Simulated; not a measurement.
# Ba2ZnP2: a trial structure relaxed, part 2 of 3

Aim: relax Ba2ZnP2 from this start, structure reported for this formula (Ibam, No. 72), and see where it ends.

DFT PBE, scalar-relativistic, plane waves, PAW.

## (3) Relaxing cell and atoms

Input file input.yaml:

```yaml
crystal:
  lattice:
    - [-3.378, 6.554, 3.1925]
    - [3.378, -6.554, 3.1925]
    - [3.378, 6.554, -3.1925]
  atoms:
    - { symbol: Ba, position: [0.3597, 0.19118, 0.55088] }
    - { symbol: Ba, position: [0.6403, 0.80882, 0.44912] }
    - { symbol: Ba, position: [0.1403, 0.69118, 0.83148] }
    - { symbol: Ba, position: [0.8597, 0.30882, 0.16852] }
    - { symbol: Zn, position: [0.25, 0.25, 0.0] }
    - { symbol: Zn, position: [0.75, 0.75, 0.0] }
    - { symbol: P, position: [0.10649, 0.20008, 0.30657] }
    - { symbol: P, position: [0.89351, 0.79992, 0.69343] }
    - { symbol: P, position: [0.39351, 0.70008, 0.09359] }
    - { symbol: P, position: [0.60649, 0.29992, 0.90641] }
basis:
  ecutwfc: 420
kpoints:
  mp_grid: { grid: [6, 6, 6] }
hamiltonian:
  xc: pbe
scf:
  occupations: { method: gaussian, width: 0.02 }
output:
  forces: true
  stress: true
  eigenvalues: true
relax:
  adjacent_minimum: "off"
  f_tol: 0.01
  max_steps: 80
  cell: { stress_tol: 0.05 }
```

Launch:

```bash
$ dft run input.yaml --threads 1 --pin off --max-ram 2560MiB --backend cpu --events-out ev --progress --plain --runs-dir out
```

What it wrote:

```text
Warning: RAYON_NUM_THREADS=1 ignored (pool sized by the plan → 1); use --threads N
Engine: dft, aarch64-unknown-linux-gnu
Pseudopotentials: kind: paw
Pseudopotential: Ba, paw, valence charge 10, recommended cutoff 420 eV (normal), Ba.paw
Pseudopotential: Zn, paw, valence charge 12, recommended cutoff 420 eV (normal), Zn.paw
Pseudopotential: P, paw, valence charge 5, recommended cutoff 420 eV (normal), P.paw
Functional definition: PBE
  parameter kappa = 0.804
  parameter beta = 0.06672455060314922
  exchange = pbe_x(kappa = kappa, mu = beta*pi^2/3)
  correlation = pbe_c(beta = beta)
Crystal: 10 atoms, lattice volume = 282.720 Å³
Basis set: ecut = 420 eV, 5549 PW (Γ), exchange–correlation on 108×108×108 points (8 copies of the dense FFT grid, shifted against one another)
Bands: 52, of which v1, the nominal top of the filled ones, is band 42 counted from 1 (41 counted from 0)
Symmetry: 8 space group operations
Space group: Ibam (ITA 72), of the structure as read, at distance tolerance 6.6e-5 Å
k-points: 46 of 216
Non-local potential: Ba, projectors of the file, l = 0: 3, l = 1: 2, l = 2: 2, l = 3: 2
Non-local potential: Zn, projectors of the file, l = 0: 2, l = 1: 2, l = 2: 3, l = 3: 1
Non-local potential: P, projectors of the file, l = 0: 2, l = 1: 2, l = 2: 2
PAW form: soft (Blöchl's): semilocal exchange-correlation on the pseudo side does not see the compensation charge
PAW one-centre angular grid: Ba, 194 points (default); XC on 64 Gauss nodes
PAW one-centre angular grid: Zn, 590 points (default); XC on 64 Gauss nodes
PAW one-centre angular grid: P, 110 points (default); XC on 64 Gauss nodes
Initial density: superposition of atomic densities (neutral atoms: chi_scale 0, normalization atom), corrected by the library's trained network
Initial wavefunctions: pseudopotential atomic-orbital guess
Functional: x = pbe(κ = 0.804, μ = 0.2195149727645171), c = pbe(β = 0.06672455060314922)
SCF iter   1: F=—  HF=-33468.290892 eV  |F-HF|=—  |Δ(HF+E_count)|=         —  Δρ=7.17e-4  dr2=9.92e-4  ethr=1.77e-3  ⟨swp⟩=14.8  Hψ=15687  notcnv=0  defer=4
preconditioner: auto → Resta (q_TF=auto, 2.229 Å⁻¹)  ε∞=4.8  [insulator: Δε(μ)=0.679 eV  Ē_g=9.889 eV  σ=0.020 eV  W_gap=1.00  n_scr=52 (ndim 8)  ℏωp=19.3 eV  f_vac=0.000  D(μ)=0.00/eV (n_scr^D=0)  ε∞_Penn≈4.8]
SCF iter   2: F=—  HF=-33468.291430 eV  |F-HF|=—  |Δ(HF+E_count)|=   5.38e-4  Δρ=4.13e-4  dr2=3.95e-4  ethr=1.18e-6  ⟨swp⟩=3.0  Hψ=5381  notcnv=0  defer=178
SCF iter   3: F=—  HF=-33468.291610 eV  |F-HF|=—  |Δ(HF+E_count)|=   1.80e-4  Δρ=1.24e-4  dr2=7.95e-5  ethr=4.70e-7  ⟨swp⟩=2.1  Hψ=3878  notcnv=0  defer=178
SCF iter   4: F=—  HF=-33468.291529 eV  |F-HF|=—  |Δ(HF+E_count)|=   8.05e-5  Δρ=5.38e-5  dr2=1.21e-5  ethr=9.46e-8  ⟨swp⟩=2.3  Hψ=3308  notcnv=0  defer=178
SCF iter   5: F=—  HF=-33468.291531 eV  |F-HF|=—  |Δ(HF+E_count)|=   2.06e-6  Δρ=4.83e-5  dr2=4.83e-6  ethr=1.44e-8  ⟨swp⟩=2.0  Hψ=3366  notcnv=0  defer=178
SCF iter   6: F=—  HF=-33468.291530 eV  |F-HF|=—  |Δ(HF+E_count)|=   1.54e-6  Δρ=1.01e-5  dr2=4.42e-7  ethr=5.75e-9  ⟨swp⟩=2.0  Hψ=3312  notcnv=0  defer=178
SCF iter   7: F=-33468.291530 eV  HF=-33468.291530 eV  |F-HF|=9.18e-9  |Δ(HF+E_count)|=   2.19e-7  Δρ=2.07e-6  dr2=2.54e-8  ethr=1.19e-10  ⟨swp⟩=13.5  Hψ=12340  notcnv=0
SCF 1 converged in 7 iterations: F = -33468.291530 eV  dr2 = 2.54e-8
relax step   1: F+E_penalty+E_count = -33468.29153008 eV  Δ(F+E_penalty+E_count) = +0.000e0 eV  max|allowed force component| = 5.066e-2 eV/Å  Δτ_max = 0.0000 Å  P = +0.779 GPa  Ω = 282.720 Å³  (7 SCF iters, dr2 threshold 1.00e-7 eV, accepted)
Crystal: 10 atoms, lattice volume = 290.335 Å³
Basis set: ecut = 420 eV, 5683 PW (Γ), exchange–correlation on 108×108×108 points (8 copies of the dense FFT grid, shifted against one another)
Initial density: handed on by an earlier stage of this run
Initial wavefunctions: those handed on with the density
iter 1 solved again at ethr=8.65e-5 eV; its pass at ethr=3.10e-3 eV (dr2=7.27e-2 eV) is discarded
SCF iter   1: F=—  HF=-33468.321015 eV  |F-HF|=—  |Δ(HF+E_count)|=         —  Δρ=2.09e-3  dr2=7.23e-2  ethr=8.65e-5  ⟨swp⟩=3.6  Hψ=12876  notcnv=0
preconditioner: auto → Resta (q_TF=auto, 2.219 Å⁻¹)  ε∞=4.7  [insulator: Δε(μ)=0.792 eV  Ē_g=9.925 eV  σ=0.020 eV  W_gap=1.00  n_scr=60 (ndim 8)  ℏωp=19.0 eV  f_vac=0.001  D(μ)=0.00/eV (n_scr^D=0)  ε∞_Penn≈4.7]
SCF iter   2: F=—  HF=-33468.307218 eV  |F-HF|=—  |Δ(HF+E_count)|=   1.38e-2  Δρ=9.60e-4  dr2=5.50e-3  ethr=8.60e-5  ⟨swp⟩=3.3  Hψ=3863  notcnv=0  defer=1
SCF iter   3: F=—  HF=-33468.306263 eV  |F-HF|=—  |Δ(HF+E_count)|=   9.55e-4  Δρ=6.86e-4  dr2=1.36e-3  ethr=6.55e-6  ⟨swp⟩=2.2  Hψ=3975  notcnv=0
SCF iter   4: F=—  HF=-33468.305844 eV  |F-HF|=—  |Δ(HF+E_count)|=   4.19e-4  Δρ=2.25e-4  dr2=1.34e-4  ethr=1.61e-6  ⟨swp⟩=2.0  Hψ=3532  notcnv=0
SCF iter   5: F=—  HF=-33468.305874 eV  |F-HF|=—  |Δ(HF+E_count)|=   2.97e-5  Δρ=4.08e-5  dr2=9.15e-6  ethr=1.59e-7  ⟨swp⟩=2.1  Hψ=4215  notcnv=0
SCF iter   6: F=—  HF=-33468.305880 eV  |F-HF|=—  |Δ(HF+E_count)|=   6.41e-6  Δρ=1.77e-5  dr2=1.27e-6  ethr=1.19e-9  ⟨swp⟩=10.7  Hψ=13683  notcnv=0
SCF iter   7: F=-33468.305882 eV  HF=-33468.305882 eV  |F-HF|=1.96e-8  |Δ(HF+E_count)|=   1.54e-6  Δρ=5.50e-6  dr2=1.95e-7  ethr=1.19e-9  ⟨swp⟩=6.0  Hψ=9331  notcnv=0
SCF 2 converged in 7 iterations: F = -33468.305882 eV  dr2 = 1.95e-7
relax step   2: F+E_penalty+E_count = -33468.30588172 eV  Δ(F+E_penalty+E_count) = -1.435e-2 eV  max|allowed force component| = 3.246e-2 eV/Å  Δτ_max = 0.0254 Å  P = -0.230 GPa  Ω = 290.335 Å³  energy of the carried Pulay correction = -9.188e-4 eV  (7 SCF iters, dr2 threshold 1.00e-6 eV, accepted)
Crystal: 10 atoms, lattice volume = 288.720 Å³
Basis set: ecut = 420 eV, 5659 PW (Γ), exchange–correlation on 108×108×108 points (8 copies of the dense FFT grid, shifted against one another)
iter 1 solved again at ethr=5.51e-6 eV; its pass at ethr=3.10e-3 eV (dr2=4.63e-3 eV) is discarded
SCF iter   1: F=—  HF=-33468.309634 eV  |F-HF|=—  |Δ(HF+E_count)|=         —  Δρ=6.31e-4  dr2=5.39e-3  ethr=5.51e-6  ⟨swp⟩=4.3  Hψ=12333  notcnv=0
preconditioner: auto → Resta (q_TF=auto, 2.221 Å⁻¹)  ε∞=4.7  [insulator: Δε(μ)=0.738 eV  Ē_g=9.859 eV  σ=0.020 eV  W_gap=1.00  n_scr=60 (ndim 8)  ℏωp=19.1 eV  f_vac=0.000  D(μ)=0.00/eV (n_scr^D=0)  ε∞_Penn≈4.7]
SCF iter   2: F=—  HF=-33468.308588 eV  |F-HF|=—  |Δ(HF+E_count)|=   1.05e-3  Δρ=2.83e-4  dr2=5.89e-4  ethr=5.51e-6  ⟨swp⟩=2.0  Hψ=2964  notcnv=0
SCF iter   3: F=—  HF=-33468.308511 eV  |F-HF|=—  |Δ(HF+E_count)|=   7.65e-5  Δρ=1.66e-4  dr2=5.99e-5  ethr=7.01e-7  ⟨swp⟩=2.0  Hψ=3584  notcnv=0
SCF iter   4: F=—  HF=-33468.308430 eV  |F-HF|=—  |Δ(HF+E_count)|=   8.07e-5  Δρ=6.99e-5  dr2=1.13e-5  ethr=7.13e-8  ⟨swp⟩=2.0  Hψ=3521  notcnv=0
SCF iter   5: F=—  HF=-33468.308436 eV  |F-HF|=—  |Δ(HF+E_count)|=   5.31e-6  Δρ=1.42e-5  dr2=8.54e-7  ethr=1.35e-8  ⟨swp⟩=2.0  Hψ=3404  notcnv=0
SCF iter   6: F=-33468.308437 eV  HF=-33468.308437 eV  |F-HF|=8.57e-8  |Δ(HF+E_count)|=   8.76e-7  Δρ=4.32e-6  dr2=1.10e-7  ethr=1.69e-10  ⟨swp⟩=9.4  Hψ=12817  notcnv=0
SCF 3 converged in 6 iterations: F = -33468.308437 eV  dr2 = 1.10e-7
relax step   3: F+E_penalty+E_count = -33468.30843669 eV  Δ(F+E_penalty+E_count) = -2.555e-3 eV  max|allowed force component| = 1.394e-2 eV/Å  Δτ_max = 0.0133 Å  P = -0.030 GPa  Ω = 288.720 Å³  energy of the carried Pulay correction = -7.259e-4 eV  (6 SCF iters, dr2 threshold 1.42e-7 eV, accepted)
Crystal: 10 atoms, lattice volume = 288.452 Å³
Basis set: ecut = 420 eV, 5655 PW (Γ), exchange–correlation on 108×108×108 points (8 copies of the dense FFT grid, shifted against one another)
iter 1 solved again at ethr=3.00e-7 eV; its pass at ethr=3.10e-3 eV (dr2=2.52e-4 eV) is discarded
SCF iter   1: F=—  HF=-33468.308875 eV  |F-HF|=—  |Δ(HF+E_count)|=         —  Δρ=2.04e-4  dr2=3.39e-4  ethr=3.00e-7  ⟨swp⟩=3.5  Hψ=11944  notcnv=0
preconditioner: auto → Resta (q_TF=auto, 2.221 Å⁻¹)  ε∞=4.7  [insulator: Δε(μ)=0.740 eV  Ē_g=9.872 eV  σ=0.020 eV  W_gap=1.00  n_scr=60 (ndim 8)  ℏωp=19.1 eV  f_vac=0.000  D(μ)=0.00/eV (n_scr^D=0)  ε∞_Penn≈4.7]
SCF iter   2: F=—  HF=-33468.308810 eV  |F-HF|=—  |Δ(HF+E_count)|=   6.50e-5  Δρ=9.44e-5  dr2=5.02e-5  ethr=3.00e-7  ⟨swp⟩=2.0  Hψ=2915  notcnv=0
SCF iter   3: F=—  HF=-33468.308803 eV  |F-HF|=—  |Δ(HF+E_count)|=   6.46e-6  Δρ=4.05e-5  dr2=3.70e-6  ethr=5.97e-8  ⟨swp⟩=2.0  Hψ=3669  notcnv=0
SCF iter   4: F=—  HF=-33468.308739 eV  |F-HF|=—  |Δ(HF+E_count)|=   6.43e-5  Δρ=2.12e-5  dr2=1.10e-6  ethr=4.40e-9  ⟨swp⟩=2.0  Hψ=3532  notcnv=0
SCF iter   5: F=—  HF=-33468.308739 eV  |F-HF|=—  |Δ(HF+E_count)|=   2.23e-7  Δρ=8.41e-6  dr2=2.07e-7  ethr=1.31e-9  ⟨swp⟩=2.0  Hψ=3349  notcnv=0
SCF iter   6: F=-33468.308739 eV  HF=-33468.308739 eV  |F-HF|=5.46e-9  |Δ(HF+E_count)|=   7.11e-8  Δρ=1.47e-6  dr2=1.16e-8  ethr=1.44e-11  ⟨swp⟩=6.3  Hψ=12569  notcnv=0
SCF 4 converged in 6 iterations: F = -33468.308739 eV  dr2 = 1.16e-8
relax step   4: F+E_penalty+E_count = -33468.30873926 eV  Δ(F+E_penalty+E_count) = -3.026e-4 eV  max|allowed force component| = 3.892e-3 eV/Å  Δτ_max = 0.0048 Å  P = +0.009 GPa  Ω = 288.452 Å³  energy of the carried Pulay correction = -6.938e-4 eV  (6 SCF iters, dr2 threshold 1.21e-8 eV, accepted)
Basis set: ecut = 420 eV, 5655 PW (Γ), exchange–correlation on 120×120×120 points (8 copies of the dense FFT grid, shifted against one another)
Initial wavefunctions: pseudopotential atomic-orbital guess (no wavefunctions were taken with the density)
iter 1 solved again at ethr=5.71e-7 eV; its pass at ethr=3.10e-3 eV (dr2=4.80e-4 eV) is discarded
SCF iter   1: F=—  HF=-33468.308492 eV  |F-HF|=—  |Δ(HF+E_count)|=         —  Δρ=1.32e-4  dr2=1.37e-6  ethr=5.71e-7  ⟨swp⟩=4.0  Hψ=21211  notcnv=0
preconditioner: auto → Resta (q_TF=auto, 2.221 Å⁻¹)  ε∞=4.7  [insulator: Δε(μ)=0.740 eV  Ē_g=9.873 eV  σ=0.020 eV  W_gap=1.00  n_scr=60 (ndim 8)  ℏωp=19.1 eV  f_vac=0.000  D(μ)=0.00/eV (n_scr^D=0)  ε∞_Penn≈4.7]
SCF iter   2: F=—  HF=-33468.309195 eV  |F-HF|=—  |Δ(HF+E_count)|=   7.04e-4  Δρ=6.93e-5  dr2=9.08e-7  ethr=1.63e-9  ⟨swp⟩=2.9  Hψ=4427  notcnv=0
SCF iter   3: F=—  HF=-33468.309424 eV  |F-HF|=—  |Δ(HF+E_count)|=   2.29e-4  Δρ=2.35e-5  dr2=6.41e-8  ethr=1.08e-9  ⟨swp⟩=2.0  Hψ=3270  notcnv=0
SCF iter   4: F=—  HF=-33468.309456 eV  |F-HF|=—  |Δ(HF+E_count)|=   3.19e-5  Δρ=1.26e-6  dr2=2.60e-9  ethr=7.63e-11  ⟨swp⟩=2.0  Hψ=3571  notcnv=0
SCF iter   5: F=—  HF=-33468.309456 eV  |F-HF|=—  |Δ(HF+E_count)|=   2.82e-8  Δρ=6.16e-7  dr2=3.49e-10  ethr=3.10e-12  ⟨swp⟩=2.4  Hψ=3604  notcnv=0
SCF iter   6: F=-33468.309456 eV  HF=-33468.309456 eV  |F-HF|=1.44e-9  |Δ(HF+E_count)|=   1.15e-8  Δρ=2.12e-7  dr2=9.15e-11  ethr=1.00e-12  ⟨swp⟩=7.3  Hψ=11202  notcnv=0
SCF 5 converged in 6 iterations: F = -33468.309456 eV  dr2 = 9.15e-11
relax step   5: F+E_penalty+E_count = -33468.30945617 eV  Δ(F+E_penalty+E_count) = -7.169e-4 eV  max|allowed force component| = 3.982e-3 eV/Å  Δτ_max = 0.0000 Å  P = +0.011 GPa  Ω = 288.452 Å³  stress off target by 1.81e-2 GPa  SCF on the basis re-selected at this cell (its energy is not comparable with the rows above)  (6 SCF iters)
basis re-selected at this cell: Δ(F+E_penalty+E_count) = -7.169e-4 eV, ΔP = +0.002 GPa vs the last step (what re-selecting the basis moved, of the pressure what is left beyond the Pulay correction that the steps carried, after the strain that the cell walked since its last selection, with what the two solves' SCF thresholds leave and, on support functions, any second-order correction that the steps lacked; it is no measure of the basis error at this ecutwfc). The dense FFT grid was sized anew with the basis: this SCF ran on 60×60×60 points, the steps before it on 54×54×54, so part of this shift can come from that change (see relax.cell in the input reference). This SCF's stress stands 1.81e-2 GPa from its target on what of the cell is left free (relax.cell.stress_tol is 5.00e-2 GPa) and its largest allowed force component is 3.98e-3 eV/Å (relax.f_tol is 1.00e-2 eV/Å): within both
SCF converged after 6 iterations
Free energy (F): -33468.309456 eV
Harris-Foulkes:  -33468.309456 eV  (|F-HF|=1.44e-9)
Internal energy: -33468.309456 eV  (E = F + TS)
E sigma→0 (E₀):  -33468.309456 eV
Fermi energy:    8.050095 eV
--- Per-component energies (eV) ---
  E_band       = -127.487308
  E_kinetic    = 1216.205153
  E_local      = -6195.542455  (includes V_loc(G=0)·N_el)
  E_nonlocal   = 1586.083299
  E_hartree    = 2559.579335
  E_xc         = -1196.142701
  E_vxc        = -894.060571  (∫ρ·V_xc dr)
  E_paw        = -26831.816791  (= ΣΔE_a)
  E_vpaw       = -959.331338  (= ΣTr[D̂ρ^β])
  E_aug_tail   = -0.000723  (compensation charges beyond the density's cutoff)
  E_ewald      = -4606.674574
  E_smearing   = -0.000000  (= −TS)
  E_closure    = 0.000000  (closes the sum)
  Σ components = -33468.309456   (vs F -33468.309456, Δ=0.00e0)
--- Forces (eV/Å), atoms counted from 1 ---
  atom   1  Ba     0.00162366    -0.00386144    -0.00000000
  atom   2  Ba    -0.00162366     0.00386144     0.00000000
  atom   3  Ba     0.00162366     0.00386144    -0.00000000
  atom   4  Ba    -0.00162366    -0.00386144     0.00000000
  atom   5  Zn    -0.00000000     0.00000000     0.00000000
  atom   6  Zn     0.00000000     0.00000000    -0.00000000
  atom   7  P     -0.00398197     0.00091350     0.00000000
  atom   8  P      0.00398197    -0.00091350    -0.00000000
  atom   9  P     -0.00398197    -0.00091350     0.00000000
  atom  10  P      0.00398197     0.00091350    -0.00000000
  max |Σ_I F_I| component: 1.08e-18 eV/Å
--- Stress (GPa, compression-positive) ---
        0.003357       0.000000      -0.000000
        0.000000       0.018121       0.000000
       -0.000000       0.000000       0.010378
  P = ⅓ Tr σ = 0.0106 GPa (0.106 kbar)
--- Band table (eV; the first three rows and the last of 46) ---
  k-point 0: bands = ["-19.8234", "-19.7787", "-19.7655", "-19.7607", "-5.3422", "-5.3258", "-5.2853", "-5.2439", "-5.1925", "-5.1605", "-5.1138", "-5.0802", "-5.0636", "-4.9011", "-4.8945", "-4.8698", "-2.0835", "-1.3790", "-1.2116", "-1.1478", "0.7990", "0.9287", "0.9968", "1.0050", "1.0148", "1.0495", "1.1289", "1.1453", "1.2261", "1.2297", "3.7879", "4.1464", "5.2721", "5.7476", "6.2710", "6.3389", "6.5620", "6.7586", "6.9976", "7.5523", "7.5946", "7.6204", "8.7939", "9.3345", "9.5423", "9.5711", "9.7501", "9.9121", "10.3902", "10.7130", "10.9815", "11.2823"]
  k-point 1: bands = ["-19.8204", "-19.7818", "-19.7648", "-19.7612", "-5.3488", "-5.3248", "-5.2962", "-5.2578", "-5.2356", "-5.1145", "-5.0918", "-5.0767", "-5.0634", "-4.9232", "-4.9118", "-4.8806", "-1.9770", "-1.3383", "-1.1944", "-1.1402", "0.7994", "0.9290", "0.9943", "1.0054", "1.0146", "1.0496", "1.1385", "1.1459", "1.2069", "1.2306", "3.7955", "4.0408", "5.2030", "5.9015", "6.2084", "6.3092", "6.3275", "6.6189", "6.8832", "7.2072", "7.5497", "7.6231", "8.9224", "9.3817", "9.5141", "9.7322", "9.8332", "10.1308", "10.3881", "10.6165", "11.2214", "11.2408"]
  k-point 2: bands = ["-19.8127", "-19.7891", "-19.7639", "-19.7624", "-5.3834", "-5.3137", "-5.3006", "-5.2802", "-5.2354", "-5.1576", "-5.0750", "-5.0474", "-5.0414", "-4.9714", "-4.9412", "-4.8756", "-1.7471", "-1.2522", "-1.1674", "-1.1407", "0.8022", "0.9295", "0.9893", "1.0060", "1.0144", "1.0497", "1.1336", "1.1472", "1.1852", "1.2423", "3.8116", "3.8934", "5.0230", "5.8269", "6.0811", "6.1557", "6.3149", "6.3811", "6.6290", "6.9072", "7.3166", "7.6606", "9.2134", "9.4883", "9.5329", "9.5672", "10.1638", "10.4560", "10.7577", "11.0130", "11.1917", "11.5273"]
  k-point 45: bands = ["-19.8103", "-19.7916", "-19.7644", "-19.7621", "-5.4330", "-5.4105", "-5.1795", "-5.1776", "-5.1551", "-5.1162", "-5.0768", "-5.0526", "-5.0227", "-4.9942", "-4.9476", "-4.9431", "-1.7110", "-1.4029", "-1.3388", "-1.2657", "0.8058", "0.9313", "0.9880", "1.0062", "1.0153", "1.0480", "1.0605", "1.1496", "1.1649", "1.1780", "3.8987", "4.0785", "5.4992", "6.1376", "6.1938", "6.1958", "6.3667", "6.5522", "6.6274", "7.5286", "7.5592", "7.5611", "8.4197", "8.5712", "9.3575", "9.4493", "10.5818", "10.6465", "10.9868", "11.1942", "11.3280", "11.6925"]
--- Relaxed structure (4 steps of the walk, 4 accepted, 1 SCFs on fresh bases) ---
  F+E_penalty+E_count = -33468.30945617 eV   max|allowed force component| = 3.982e-3 eV/Å   (the final SCF, on the basis selected at the relaxed cell)
  cell:  # Å, volume = 288.4519 Å³
    - [-3.4003883713322263, 6.606357597682872, 3.2101313991894664]
    - [3.4003883713322263, -6.606357597682872, 3.2101313991894664]
    - [3.4003883713322263, 6.606357597682872, -3.2101313991894664]
  atoms:
    - { symbol: Ba, position: [0.36074676918188836, 0.19398410270003616, 0.5547308718819246] }
    - { symbol: Ba, position: [0.6392532308181117, 0.8060158972999638, 0.44526912811807534] }
    - { symbol: Ba, position: [0.13925323081811164, 0.6939841027000363, 0.8332373335181478] }
    - { symbol: Ba, position: [0.8607467691818885, 0.3060158972999639, 0.16676266648185223] }
    - { symbol: Zn, position: [0.25000000000000006, 0.25000000000000006, 7.199607044221813e-20] }
    - { symbol: Zn, position: [0.7500000000000002, 0.7500000000000002, 7.199607044221816e-20] }
    - { symbol: P, position: [0.10556973626601171, 0.19918831236237744, 0.3047580486283892] }
    - { symbol: P, position: [0.8944302637339886, 0.8008116876376228, 0.6952419513716108] }
    - { symbol: P, position: [0.3944302637339884, 0.6991883123623776, 0.0936185760963657] }
    - { symbol: P, position: [0.6055697362660117, 0.3008116876376226, 0.9063814239036343] }
```

It took 3.9 min on 1 thread of Arm Neoverse V2, shared host; peak memory 0.89 GiB.

The steps of the relaxation:

| step | energy from step 1 (eV/cell) | largest force component (eV/Å) | pressure (GPa) | volume (Å³) |
| --- | --- | --- | --- | --- |
| 1 | 0.0000 | 0.0507 | 0.78 | 282.72 |
| 2 | -0.0144 | 0.0325 | -0.23 | 290.34 |
| 3 | -0.0169 | 0.0139 | -0.03 | 288.72 |
| 4 | -0.0172 | 0.0039 | 0.01 | 288.45 |
| 5 | -0.0179 | 0.0040 | 0.01 | 288.45 |

Step 1 is the start. Step 5 repeats the geometry before it on a plane-wave basis chosen anew for that cell, so its energy need not be comparable with the rows above.

Lengths and angles in the start's conventional setting:

|  | before | after | change |
| --- | --- | --- | --- |
| a (Å) | 6.756 | 6.801 | +0.7 % |
| b (Å) | 13.108 | 13.213 | +0.8 % |
| c (Å) | 6.385 | 6.420 | +0.6 % |
| volume (Å³/atom) | 28.27 | 28.85 | +2.0 % |
| shortest distance (Å) | 2.515 | 2.521 | +0.3 % |
| space group (0.01 Å) | Ibam | Ibam | same |

Forces and stress were held to the start's 8 operations: a distortion of lower symmetry was not tested.

[end of part 2 of 3]
